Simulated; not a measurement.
**Ti2Co: substituted relatives**

The structure type of Ti2Co is kept and its elements are changed: Co → Mn. Wanted are volume, gap and formation energy of each.

Computed with an electronic-structure code (DFT r2SCAN, scalar-relativistic, plane waves, PAW, unless a step's input says otherwise).

2 further runs of the same task are left out: 2 set aside as unsound or not needed.

### Step 1. The structure to begin with

Symmetry: Fd-3m, No. 227, cubic system. The conventional cell has a = 7.129 Å, b = 7.129 Å, c = 7.129 Å, α = 90.00°, β = 90.00°, γ = 90.00°. Ti (site symmetry -3m) is surrounded by 6 Ti at 2.52 Å. Co (site symmetry -43m) has 12 Ti at 2.96 Å and 4 Co at 3.09 Å as nearest neighbours.

As a file:

```xyz
6
Lattice="0.0000 3.5645 3.5645 3.5645 0.0000 3.5645 3.5645 3.5645 0.0000" Properties=species:S:1:pos:R:3 pbc="T T T"
Ti    0.8911    0.8911    0.8911
Ti    0.8911    2.6734    2.6734
Ti    2.6734    2.6734    0.8911
Ti    2.6734    0.8911    2.6734
Co    3.5645    3.5645    3.5645
Co    5.3467    5.3467    5.3467
```

This cell was relaxed beforehand with the same method: volume 15.10 Å³/atom, gap on the mesh none (metal), site moments up to 1.8 μB.

### Step 2. Co → Mn: the starting cell

The start of Ti2Mn: fractional positions of relaxed Ti2Co, cell scaled by 1.020, a guess from tabulated radii. Atoms that may carry a moment start with parallel spins.

### Step 3. A first look at the start (Ti2Mn)

Input file input.yaml:

```yaml
crystal:
  lattice:
    - [0.0, 3.6354469059, 3.6354469059]
    - [3.6354469059, 0.0, 3.6354469059]
    - [3.6354469059, 3.6354469059, 0.0]
  atoms:
    - { symbol: Ti, position: [0.125, 0.125, 0.125] }
    - { symbol: Ti, position: [0.625, 0.125, 0.125] }
    - { symbol: Ti, position: [0.125, 0.125, 0.625] }
    - { symbol: Ti, position: [0.125, 0.625, 0.125] }
    - { symbol: Mn, position: [0.5, 0.5, 0.5], spin: 4.0 }
    - { symbol: Mn, position: [0.75, 0.75, 0.75], spin: 4.0 }
basis:
  ecutwfc: 500
kpoints:
  mp_grid: { grid: [4, 4, 4] }
hamiltonian:
  xc: r2scan
scf:
  occupations: { method: gaussian, width: 0.1 }
  lower_state_search: "off"
output:
  forces: true
  stress: true
  eigenvalues: true
  populations: true
magnetization:
  spin_polarized: true
```

The run is started by

```console
$ dft run input.yaml --threads 1 --pin off --max-ram 2560MiB --backend cpu --events-out ev --progress --plain --runs-dir out
```

The log of the run:

```text
Warning: RAYON_NUM_THREADS=1 ignored (pool sized by the plan → 1); use --threads N
Engine: dft, aarch64-unknown-linux-gnu
Pseudopotentials: kind: paw
Pseudopotential: Ti, paw, valence charge 12, recommended cutoff 500 eV (meta_gga), Ti.paw
Pseudopotential: Mn, paw, valence charge 15, recommended cutoff 500 eV (meta_gga), Mn.paw
Functional definition: r2SCAN
  parameter k0 = 0.174
  parameter k1 = 0.065
  parameter a1 = 4.9479
  exchange = r2scan_x(k0 = k0, k1 = k1, a1 = a1)
  correlation = r2scan_c
Crystal: 6 atoms, lattice volume = 96.096 Å³
Basis set: ecut = 500 eV, 2421 PW (Γ), exchange–correlation on 160×160×160 points (64 copies of the dense FFT grid, shifted against one another)
Bands: 52, of which v1, the nominal top of the filled ones, is band 39 counted from 1 (38 counted from 0)
Symmetry: 48 space group operations
Space group: Fd-3m (ITA 227), of the structure as read, at distance tolerance 4.6e-5 Å
Magnetic group: BNS 227.128 (UNI 1630), of the structure as read, at distance tolerance 4.6e-5 Å
k-points: 8 of 64
Non-local potential: Ti, projectors of the file, l = 0: 3, l = 1: 2, l = 2: 3, l = 3: 1
Non-local potential: Mn, projectors of the file, l = 0: 3, l = 1: 2, l = 2: 3, l = 3: 1
PAW form: soft (Blöchl's): semilocal exchange-correlation on the pseudo side does not see the compensation charge
PAW frozen core: Ti, regenerated for the run's functional (the file was generated under x = pbe(κ = 0.804, μ = 0.2195149727645171), c = pbe(β = 0.06672455060314922))
PAW frozen core: Mn, regenerated for the run's functional (the file was generated under x = pbe(κ = 0.804, μ = 0.2195149727645171), c = pbe(β = 0.06672455060314922))
PAW one-centre angular grid: Ti, 590 points (default); XC on 160 Gauss nodes
PAW one-centre angular grid: Mn, 590 points (default); XC on 160 Gauss nodes
Initial density: superposition of atomic densities (chi_scale 0.1, normalization cell)
Starting moments: Σ|m| = 8 μB on 2 of 6 sites
Initial wavefunctions: pseudopotential atomic-orbital guess
Functional: x = r2scan, c = r2scan; τ floored in thin density (d = 2e-4 eV/Å³)
SCF iter   1: F=-17813.953505 eV  HF=-17823.959978 eV  |F-HF|=1.00e1  |Δ(HF+E_count)|=         —  Δρ=4.17e-2 (↑4.17e-2 ↓4.09e-2)  dr2=1.21e1  dr2_τ=5.36e-2  dr2_m=3.50e-2  M=7.596 μB ∫|m|=8.516 μB  β_m=0.30  ethr=3.10e-3  ⟨swp⟩=4.5  Hψ=2668  notcnv=0
preconditioner: auto → Kerker (q_TF=auto, 2.635 Å⁻¹)  [metal: Δε(μ)=0.059 eV  Ē_g=4.137 eV  σ=0.100 eV  W_gap=0.30  n_scr=26 (ndim 8)  ℏωp=20.7 eV  f_vac=0.000  D(μ)=8.46/eV (n_scr^D=112)]
spin=Collinear: Kerker preconditioning applied to the charge; magnetization (m = ρ↑ − ρ↓) channel mixes plain (no charge-response kernel on spin).
SCF iter   2: F=-17822.510626 eV  HF=-17822.990192 eV  |F-HF|=4.80e-1  |Δ(HF+E_count)|=   9.70e-1  Δρ=3.08e-2 (↑3.08e-2 ↓1.46e-2)  dr2=1.41e0  dr2_τ=2.19e-2  dr2_m=1.12e-1  M=6.904 μB ∫|m|=8.652 μB  β_m=0.30  ethr=3.10e-3  ⟨swp⟩=2.8  Hψ=1414  notcnv=0  defer=67  κ⁻¹=1.0e0(r=1)
SCF iter   3: F=-17822.481035 eV  HF=-17823.101678 eV  |F-HF|=6.21e-1  |Δ(HF+E_count)|=   1.11e-1  Δρ=1.67e-2 (↑1.67e-2 ↓1.59e-2)  dr2=1.24e0  dr2_τ=3.87e-3  dr2_m=9.67e-2  M=7.031 μB ∫|m|=8.981 μB  β_m=1.20  ethr=1.81e-3  ⟨swp⟩=2.3  Hψ=1080  notcnv=0  defer=77
Mixer restart at iter 3: flushing history
spin-set hold released at iteration 3 (the charge has settled, or the pull on large starting moments outlasts its swing): the magnetisation degrees of freedom join the quasi-Newton model from the next iteration; the mixer history was flushed
SCF iter   4: F=-17823.049926 eV  HF=-17823.114806 eV  |F-HF|=6.49e-2  |Δ(HF+E_count)|=   1.31e-2  Δρ=1.24e-2 (↑1.24e-2 ↓9.47e-3)  dr2=4.64e-1  dr2_τ=4.41e-3  dr2_m=1.61e-2  M=6.420 μB ∫|m|=9.518 μB  β_m=1.20  ethr=1.58e-3  ⟨swp⟩=2.0  Hψ=1019  notcnv=0  defer=77  κ⁻¹=1.0e0(r=1)
SCF iter   5: F=-17823.221899 eV  HF=-17823.214546 eV  |F-HF|=7.35e-3  |Δ(HF+E_count)|=   9.97e-2  Δρ=8.93e-3 (↑8.93e-3 ↓7.69e-3)  dr2=2.40e-1  dr2_τ=2.88e-3  dr2_m=2.65e-2  M=5.710 μB ∫|m|=10.267 μB  β_m=1.20  ethr=5.94e-4  ⟨swp⟩=2.4  Hψ=1307  notcnv=0  defer=83  κ⁻¹=1.4e-1(r=2)
SCF iter   6: F=-17823.350860 eV  HF=-17823.287762 eV  |F-HF|=6.31e-2  |Δ(HF+E_count)|=   7.32e-2  Δρ=4.71e-3 (↑4.71e-3 ↓3.56e-3)  dr2=1.01e-1  dr2_τ=5.78e-4  dr2_m=3.74e-3  M=4.689 μB ∫|m|=11.470 μB  β_m=1.20  ethr=3.07e-4  ⟨swp⟩=2.5  Hψ=1568  notcnv=0  defer=82  κ⁻¹=4.5e-2(r=3)
SCF iter   7: F=-17823.434699 eV  HF=-17823.356358 eV  |F-HF|=7.83e-2  |Δ(HF+E_count)|=   6.86e-2  Δρ=2.72e-3 (↑2.52e-3 ↓2.72e-3)  dr2=2.05e-2  dr2_τ=2.48e-4  dr2_m=2.62e-3  M=4.479 μB ∫|m|=11.592 μB  β_m=1.20  ethr=1.29e-4  ⟨swp⟩=1.8  Hψ=1078  notcnv=0  defer=89  κ⁻¹=1.2e-2(r=4)
SCF iter   8: F=-17823.469994 eV  HF=-17823.439770 eV  |F-HF|=3.02e-2  |Δ(HF+E_count)|=   8.34e-2  Δρ=3.61e-3 (↑3.20e-3 ↓3.61e-3)  dr2=2.08e-2  dr2_τ=5.07e-4  dr2_m=6.83e-3  M=3.925 μB ∫|m|=11.881 μB  β_m=1.20  ethr=2.63e-5  ⟨swp⟩=2.0  Hψ=1515  notcnv=0  defer=89  κ⁻¹=1.5e-3(r=5)
SCF iter   9: F=-17823.498787 eV  HF=-17823.465275 eV  |F-HF|=3.35e-2  |Δ(HF+E_count)|=   2.55e-2  Δρ=2.99e-3 (↑2.99e-3 ↓2.32e-3)  dr2=9.14e-3  dr2_τ=3.33e-4  dr2_m=4.88e-3  M=3.574 μB ∫|m|=12.102 μB  β_m=1.20  ethr=2.63e-5  ⟨swp⟩=2.0  Hψ=1059  notcnv=0  defer=89  κ⁻¹=2.2e-4(r=6)
SCF iter  10: F=-17823.511166 eV  HF=-17823.483127 eV  |F-HF|=2.80e-2  |Δ(HF+E_count)|=   1.79e-2  Δρ=2.72e-3 (↑2.72e-3 ↓2.23e-3)  dr2=8.30e-3  dr2_τ=2.69e-4  dr2_m=4.17e-3  M=3.344 μB ∫|m|=12.261 μB  β_m=1.20  ethr=1.17e-5  ⟨swp⟩=2.0  Hψ=1063  notcnv=0  defer=89  κ⁻¹=8.1e-5(r=7)
SCF iter  11: F=-17823.553559 eV  HF=-17823.534745 eV  |F-HF|=1.88e-2  |Δ(HF+E_count)|=   5.16e-2  Δρ=2.83e-3 (↑2.83e-3 ↓2.56e-3)  dr2=5.70e-3  dr2_τ=3.31e-4  dr2_m=5.61e-3  M=2.451 μB ∫|m|=12.862 μB  β_m=1.20  ethr=1.06e-5  ⟨swp⟩=2.0  Hψ=1501  notcnv=0  defer=90  κ⁻¹=5.9e-5(r=8)
SCF iter  12: F=-17823.540451 eV  HF=-17823.521884 eV  |F-HF|=1.86e-2  |Δ(HF+E_count)|=   1.29e-2  Δρ=2.41e-3 (↑2.41e-3 ↓2.26e-3)  dr2=4.85e-3  dr2_τ=2.09e-4  dr2_m=4.05e-3  M=2.738 μB ∫|m|=12.677 μB  β_m=1.20  ethr=7.31e-6  ⟨swp⟩=2.0  Hψ=1202  notcnv=0  defer=90  κ⁻¹=9.0e-5(r=8)
SCF iter  13: F=-17823.535996 eV  HF=-17823.515900 eV  |F-HF|=2.01e-2  |Δ(HF+E_count)|=   5.98e-3  Δρ=2.25e-3 (↑2.25e-3 ↓2.15e-3)  dr2=3.72e-3  dr2_τ=1.84e-4  dr2_m=3.57e-3  M=2.865 μB ∫|m|=12.597 μB  β_m=1.20  ethr=6.22e-6  ⟨swp⟩=1.7  Hψ=861  notcnv=0  defer=90  κ⁻¹=1.6e-6(r=8)
SCF iter  14: F=-17823.477696 eV  HF=-17823.432056 eV  |F-HF|=4.56e-2  |Δ(HF+E_count)|=   8.38e-2  Δρ=5.99e-3 (↑5.99e-3 ↓5.34e-3)  dr2=8.37e-3  dr2_τ=1.44e-3  dr2_m=2.73e-2  M=3.836 μB ∫|m|=11.997 μB  β_m=1.20  ethr=4.77e-6  ⟨swp⟩=2.7  Hψ=1563  notcnv=0  defer=90  κ⁻¹=2.9e-6(r=8)
SCF iter  15: F=-17823.552658 eV  HF=-17823.552773 eV  |F-HF|=1.15e-4  |Δ(HF+E_count)|=   1.21e-1  Δρ=3.69e-3 (↑3.69e-3 ↓3.17e-3)  dr2=1.35e-2  dr2_τ=5.24e-4  dr2_m=8.57e-3  M=2.241 μB ∫|m|=12.957 μB  β_m=1.20  ethr=4.77e-6  ⟨swp⟩=3.0  Hψ=1864  notcnv=0  defer=91  κ⁻¹=3.5e-6(r=8)
SCF iter  16: F=-17823.563531 eV  HF=-17823.556839 eV  |F-HF|=6.69e-3  |Δ(HF+E_count)|=   4.07e-3  Δρ=3.35e-3 (↑3.35e-3 ↓3.02e-3)  dr2=4.92e-3  dr2_τ=4.78e-4  dr2_m=8.26e-3  M=2.135 μB ∫|m|=13.035 μB  β_m=1.20  ethr=4.77e-6  ⟨swp⟩=2.0  Hψ=1182  notcnv=0  defer=91  κ⁻¹=2.0e-4(r=8)
SCF iter  17: F=-17823.625315 eV  HF=-17823.618600 eV  |F-HF|=6.72e-3  |Δ(HF+E_count)|=   6.18e-2  Δρ=2.80e-3 (↑2.80e-3 ↓1.23e-3)  dr2=4.86e-3  dr2_τ=1.20e-4  dr2_m=3.14e-3  M=1.025 μB ∫|m|=13.896 μB  β_m=1.20  ethr=4.77e-6  ⟨swp⟩=3.0  Hψ=1627  notcnv=0  defer=91  κ⁻¹=2.0e-4(r=8)
SCF iter  18: F=-17823.620372 eV  HF=-17823.612876 eV  |F-HF|=7.50e-3  |Δ(HF+E_count)|=   5.72e-3  Δρ=3.24e-3 (↑3.24e-3 ↓2.66e-3)  dr2=6.00e-3  dr2_τ=3.84e-4  dr2_m=6.98e-3  M=1.185 μB ∫|m|=13.756 μB  β_m=1.20  ethr=4.77e-6  ⟨swp⟩=2.5  Hψ=1497  notcnv=0  defer=91  κ⁻¹=9.2e-4(r=8)
SCF iter  19: F=-17823.632193 eV  HF=-17823.628968 eV  |F-HF|=3.22e-3  |Δ(HF+E_count)|=   1.61e-2  Δρ=1.96e-3 (↑1.96e-3 ↓1.42e-3)  dr2=9.38e-4  dr2_τ=7.05e-5  dr2_m=2.30e-3  M=0.939 μB ∫|m|=14.018 μB  β_m=1.20  ethr=4.77e-6  ⟨swp⟩=2.0  Hψ=1417  notcnv=0  defer=91  κ⁻¹=4.1e-4(r=8)
SCF iter  20: F=-17823.633471 eV  HF=-17823.631859 eV  |F-HF|=1.61e-3  |Δ(HF+E_count)|=   2.89e-3  Δρ=6.57e-4 (↑6.57e-4 ↓3.62e-4)  dr2=1.95e-4  dr2_τ=7.31e-6  dr2_m=1.37e-4  M=1.014 μB ∫|m|=13.956 μB  β_m=1.20  ethr=1.20e-6  ⟨swp⟩=2.0  Hψ=1491  notcnv=0  defer=87  κ⁻¹=3.9e-4(r=8)
SCF iter  21: F=-17823.632843 eV  HF=-17823.630542 eV  |F-HF|=2.30e-3  |Δ(HF+E_count)|=   1.32e-3  Δρ=1.17e-3 (↑1.17e-3 ↓1.07e-3)  dr2=4.02e-4  dr2_τ=4.54e-5  dr2_m=1.00e-3  M=1.055 μB ∫|m|=13.930 μB  β_m=1.20  ethr=2.51e-7  ⟨swp⟩=2.4  Hψ=1473  notcnv=0  defer=87  κ⁻¹=1.2e-4(r=8)
SCF iter  22: F=-17823.633200 eV  HF=-17823.632823 eV  |F-HF|=3.77e-4  |Δ(HF+E_count)|=   2.28e-3  Δρ=7.58e-4 (↑7.58e-4 ↓5.55e-4)  dr2=4.72e-4  dr2_τ=1.56e-5  dr2_m=3.20e-4  M=0.987 μB ∫|m|=14.031 μB  β_m=1.20  ethr=2.51e-7  ⟨swp⟩=3.0  Hψ=1578  notcnv=0  defer=87  κ⁻¹=1.1e-4(r=8)
SCF iter  23: F=-17823.631299 eV  HF=-17823.631058 eV  |F-HF|=2.41e-4  |Δ(HF+E_count)|=   1.77e-3  Δρ=1.65e-3 (↑1.65e-3 ↓1.47e-3)  dr2=1.79e-3  dr2_τ=1.04e-4  dr2_m=1.98e-3  M=0.922 μB ∫|m|=14.097 μB  β_m=1.20  ethr=2.51e-7  ⟨swp⟩=2.1  Hψ=1420  notcnv=0  defer=87  κ⁻¹=9.1e-5(r=8)
SCF iter  24: F=-17823.633800 eV  HF=-17823.633677 eV  |F-HF|=1.22e-4  |Δ(HF+E_count)|=   2.62e-3  Δρ=2.81e-4 (↑2.81e-4 ↓2.28e-4)  dr2=8.95e-6  dr2_τ=2.69e-6  dr2_m=5.43e-5  M=0.996 μB ∫|m|=14.013 μB  β_m=1.20  ethr=2.51e-7  ⟨swp⟩=2.4  Hψ=1472  notcnv=0  defer=83  κ⁻¹=1.2e-4(r=8)
SCF iter  25: F=-17823.633792 eV  HF=-17823.633824 eV  |F-HF|=3.20e-5  |Δ(HF+E_count)|=   1.47e-4  Δρ=2.66e-4 (↑2.60e-4 ↓2.66e-4)  dr2=9.03e-5  dr2_τ=2.30e-6  dr2_m=5.24e-5  M=1.006 μB ∫|m|=13.994 μB  β_m=1.20  ethr=1.15e-8  ⟨swp⟩=3.0  Hψ=1506  notcnv=0  defer=83  κ⁻¹=3.5e-5(r=8)
SCF iter  26: F=-17823.633845 eV  HF=-17823.633847 eV  |F-HF|=2.65e-6  |Δ(HF+E_count)|=   2.28e-5  Δρ=1.50e-4 (↑1.42e-4 ↓1.50e-4)  dr2=3.27e-5  dr2_τ=7.04e-7  dr2_m=1.54e-5  M=1.002 μB ∫|m|=14.000 μB  β_m=1.20  ethr=1.15e-8  ⟨swp⟩=2.4  Hψ=1316  notcnv=0  defer=83  κ⁻¹=1.9e-6(r=8)
SCF iter  27: F=-17823.633866 eV  HF=-17823.633864 eV  |F-HF|=1.42e-6  |Δ(HF+E_count)|=   1.70e-5  Δρ=5.23e-5 (↑5.23e-5 ↓5.09e-5)  dr2=5.06e-6  dr2_τ=9.99e-8  dr2_m=1.74e-6  M=1.000 μB ∫|m|=14.003 μB  β_m=1.20  ethr=1.15e-8  ⟨swp⟩=2.4  Hψ=1262  notcnv=0  defer=83  κ⁻¹=3.9e-6(r=8)
SCF iter  28: F=-17823.633870 eV  HF=-17823.633869 eV  |F-HF|=1.09e-6  |Δ(HF+E_count)|=   4.35e-6  Δρ=1.80e-5 (↑1.21e-5 ↓1.80e-5)  dr2=3.19e-7  dr2_τ=8.80e-9  dr2_m=1.01e-7  M=0.999 μB ∫|m|=14.005 μB  β_m=1.20  ethr=6.48e-9  ⟨swp⟩=2.0  Hψ=1057  notcnv=0  defer=83  κ⁻¹=4.0e-6(r=8)
SCF iter  29: F=-17823.633870 eV  HF=-17823.633869 eV  |F-HF|=3.21e-7  |Δ(HF+E_count)|=   9.27e-7  Δρ=1.18e-5 (↑1.18e-5 ↓6.69e-6)  dr2=7.23e-8  dr2_τ=3.37e-9  dr2_m=5.02e-8  M=0.999 μB ∫|m|=14.005 μB  β_m=1.20  ethr=1.28e-10  ⟨swp⟩=8.0  Hψ=3738  notcnv=0  κ⁻¹=1.4e-6(r=8)
SCF iter  30: F=-17823.633870 eV  HF=-17823.633870 eV  |F-HF|=8.48e-8  |Δ(HF+E_count)|=   2.63e-7  Δρ=4.70e-6 (↑3.80e-6 ↓4.70e-6)  dr2=1.13e-8  dr2_τ=8.79e-10  dr2_m=9.02e-9  M=0.999 μB ∫|m|=14.005 μB  ethr=9.27e-11  ⟨swp⟩=4.7  Hψ=2712  notcnv=0
SCF 1 converged in 30 iterations: F = -17823.633870 eV  dr2 = 1.13e-8
this state was not tested for a lower state beside it, because the mixer in use, unlike msr1, does not test its closes by its own steps (another_mixer; see scf.mixing.algorithm and scf.lower_state_search)
SCF converged after 30 iterations
Magnetization: 0.9991 μB (39.4996 up, 38.5004 down)
Absolute magnetization: 14.0052 μB (∫|ρ↑−ρ↓|, with the PAW one-centre terms)
Spin contamination: 5.7455 ħ² per cell (⟨S²⟩ above its minimum at these occupations)
Per-site moments (μB) at R_I (Å): [(-1.1544168260293521, 1.0603927784197862), (-1.1544168260293506, 1.0603927784197862), (-1.15441682602935, 1.0603927784197862), (-1.1544168260293495, 1.0603927784197862), (3.7078576360460254, 1.2434207498757799), (3.707857636046026, 1.2434207498757797)]
Free energy (F): -17823.633870 eV
Harris-Foulkes:  -17823.633870 eV  (|F-HF|=8.48e-8)
Internal energy: -17823.597880 eV  (E = F + TS)
E sigma→0 (E₀):  -17823.615875 eV
Entropy (-TS):   -0.035990 eV (-5.998 meV/atom)
Fermi energy:    13.935880 eV
--- Per-component energies (eV) ---
  E_band       = -1177.459526
  E_kinetic    = 1706.224366
  E_local      = -7185.523378  (includes V_loc(G=0)·N_el)
  E_nonlocal   = 530.506470
  E_hartree    = 2967.221107
  E_xc         = -591.804370
  E_vxc        = -857.253580  (∫ρ·V_xc dr)
  E_paw        = -6858.372651  (= ΣΔE_a)
  E_vpaw       = -1366.021323  (= ΣTr[D̂ρ^β])
  E_aug_tail   = 0.000357  (compensation charges beyond the density's cutoff)
  E_vtau       = 60.161774  (kinetic-family band-sum trace: ∫τ·v_τ [+ j·A + Jᵃ·Aᵃ] dr)
  E_ewald      = -8390.269866
  E_core_change = -1.579915  (= ΣΔE_core)
  E_smearing   = -0.035990  (= −TS)
  E_closure    = 0.000000  (closes the sum)
  Σ components = -17823.633870   (vs F -17823.633870, Δ=0.00e0)
--- Forces (eV/Å), atoms counted from 1 ---
  atom   1  Ti     0.00000000     0.00000000    -0.00000000
  atom   2  Ti     0.00000000    -0.00000000     0.00000000
  atom   3  Ti     0.00000000    -0.00000000    -0.00000000
  atom   4  Ti     0.00000000    -0.00000000    -0.00000000
  atom   5  Mn    -0.00000000    -0.00000000     0.00000000
  atom   6  Mn     0.00000000    -0.00000000     0.00000000
  max |Σ_I F_I| component: 1.16e-18 eV/Å
--- Stress (GPa, compression-positive) ---
        7.714722       0.000000       0.000000
        0.000000       7.714722       0.000000
        0.000000       0.000000       7.714722
  P = ⅓ Tr σ = 7.7147 GPa (77.147 kbar)
--- Band table (eV; the first three rows and the last of 16) ---
  k-point 0 ↑: bands = ["-70.6324", "-70.6284", "-44.0368", "-43.7113", "-43.7113", "-43.7113", "-38.0806", "-38.0806", "-38.0806", "-38.0644", "-38.0644", "-38.0644", "-20.2606", "-19.4757", "-19.4757", "-19.4757", "-19.2492", "-19.2492", "-18.7026", "-18.7026", "-18.7026", "-18.4989", "-18.4989", "-18.4989", "7.3982", "10.6457", "10.7250", "10.7250", "10.7250", "10.8087", "10.8087", "11.3246", "11.3246", "11.3246", "11.5699", "11.5699", "12.5032", "12.5032", "12.5032", "14.2771", "14.2771", "14.2771", "15.0713", "15.0713", "17.0223", "17.3897", "17.3897", "17.3897", "17.8860", "17.8860", "17.8860", "17.9919"]
  k-point 1 ↑: bands = ["-70.6320", "-70.6288", "-44.0036", "-43.7464", "-43.7114", "-43.7114", "-38.0814", "-38.0814", "-38.0799", "-38.0649", "-38.0637", "-38.0637", "-20.1172", "-19.4306", "-19.4181", "-19.4181", "-19.2085", "-19.2085", "-18.7878", "-18.7878", "-18.7148", "-18.7025", "-18.5196", "-18.5196", "8.0148", "10.6104", "10.6148", "10.6148", "10.7695", "10.9763", "10.9763", "11.2481", "11.2481", "11.3548", "11.5545", "11.5545", "12.2841", "12.9668", "12.9668", "13.8494", "14.4579", "14.4579", "15.1769", "15.1769", "15.9474", "16.4739", "16.4739", "16.6306", "17.5708", "17.5708", "17.8126", "18.0062"]
  k-point 2 ↑: bands = ["-70.6314", "-70.6294", "-43.9573", "-43.7948", "-43.7115", "-43.7115", "-38.0821", "-38.0821", "-38.0788", "-38.0658", "-38.0630", "-38.0630", "-19.9536", "-19.3730", "-19.3730", "-19.1909", "-19.1454", "-19.0469", "-19.0469", "-18.9897", "-18.9897", "-18.7023", "-18.5321", "-18.5321", "9.2343", "10.0354", "10.3635", "10.6453", "10.6453", "10.9087", "10.9087", "11.3438", "11.3438", "11.4533", "11.4533", "11.8814", "12.0199", "13.5606", "13.7788", "13.7788", "14.4442", "14.4442", "14.9421", "15.0612", "15.0612", "15.9398", "16.4223", "16.4223", "16.8573", "16.8573", "17.7416", "17.9516"]
  k-point 7 ↓: bands = ["-65.5747", "-65.5747", "-45.2550", "-45.2550", "-45.0785", "-45.0785", "-33.0417", "-33.0417", "-33.0282", "-33.0282", "-33.0145", "-33.0145", "-21.0568", "-21.0568", "-20.6966", "-20.6966", "-20.4674", "-20.4674", "-20.4466", "-20.4466", "-20.1834", "-20.1834", "-20.0251", "-20.0251", "10.2562", "10.2562", "10.3998", "10.3998", "12.3168", "12.3168", "12.5209", "12.5209", "12.6155", "12.6155", "13.2047", "13.2047", "13.5500", "13.5500", "14.2314", "14.2314", "14.4944", "14.4944", "15.4905", "15.4905", "16.2986", "16.2986", "16.3874", "16.3874", "16.8105", "16.8105", "17.2524", "17.2524"]
--- Löwdin populations: 6 sites ---
  site symbol       q [e]    m [muB]
     0     Ti     11.9897    -1.6261
     1     Ti     11.9897    -1.6261
     2     Ti     11.9897    -1.6261
     3     Ti     11.9897    -1.6261
     4     Mn     14.4685     3.8693
     5     Mn     14.4685     3.8693
  spilling = 0.014155 (of n_electrons = 78.000000)
```

It took 43 s on 1 thread of Arm Neoverse V2, shared host; peak memory 0.68 GiB.

By site:

```
atom  moment in the atom's sphere (μB)  Löwdin electrons
 Ti1                             -1.15             11.99
 Ti2                             -1.15             11.99
 Ti3                             -1.15             11.99
 Ti4                             -1.15             11.99
 Mn5                              3.71             14.47
 Mn6                              3.71             14.47
```

The Löwdin counts miss 1.10 of the 78 electrons, which the atomic orbitals do not span, so they are no charges.

The probe gives pressure 7.7 GPa, largest force 0.00 eV/Å, gap on this mesh none (metal). The gap decides the next run's mesh: 8×8×8 points.

[end of part 1 of 3]
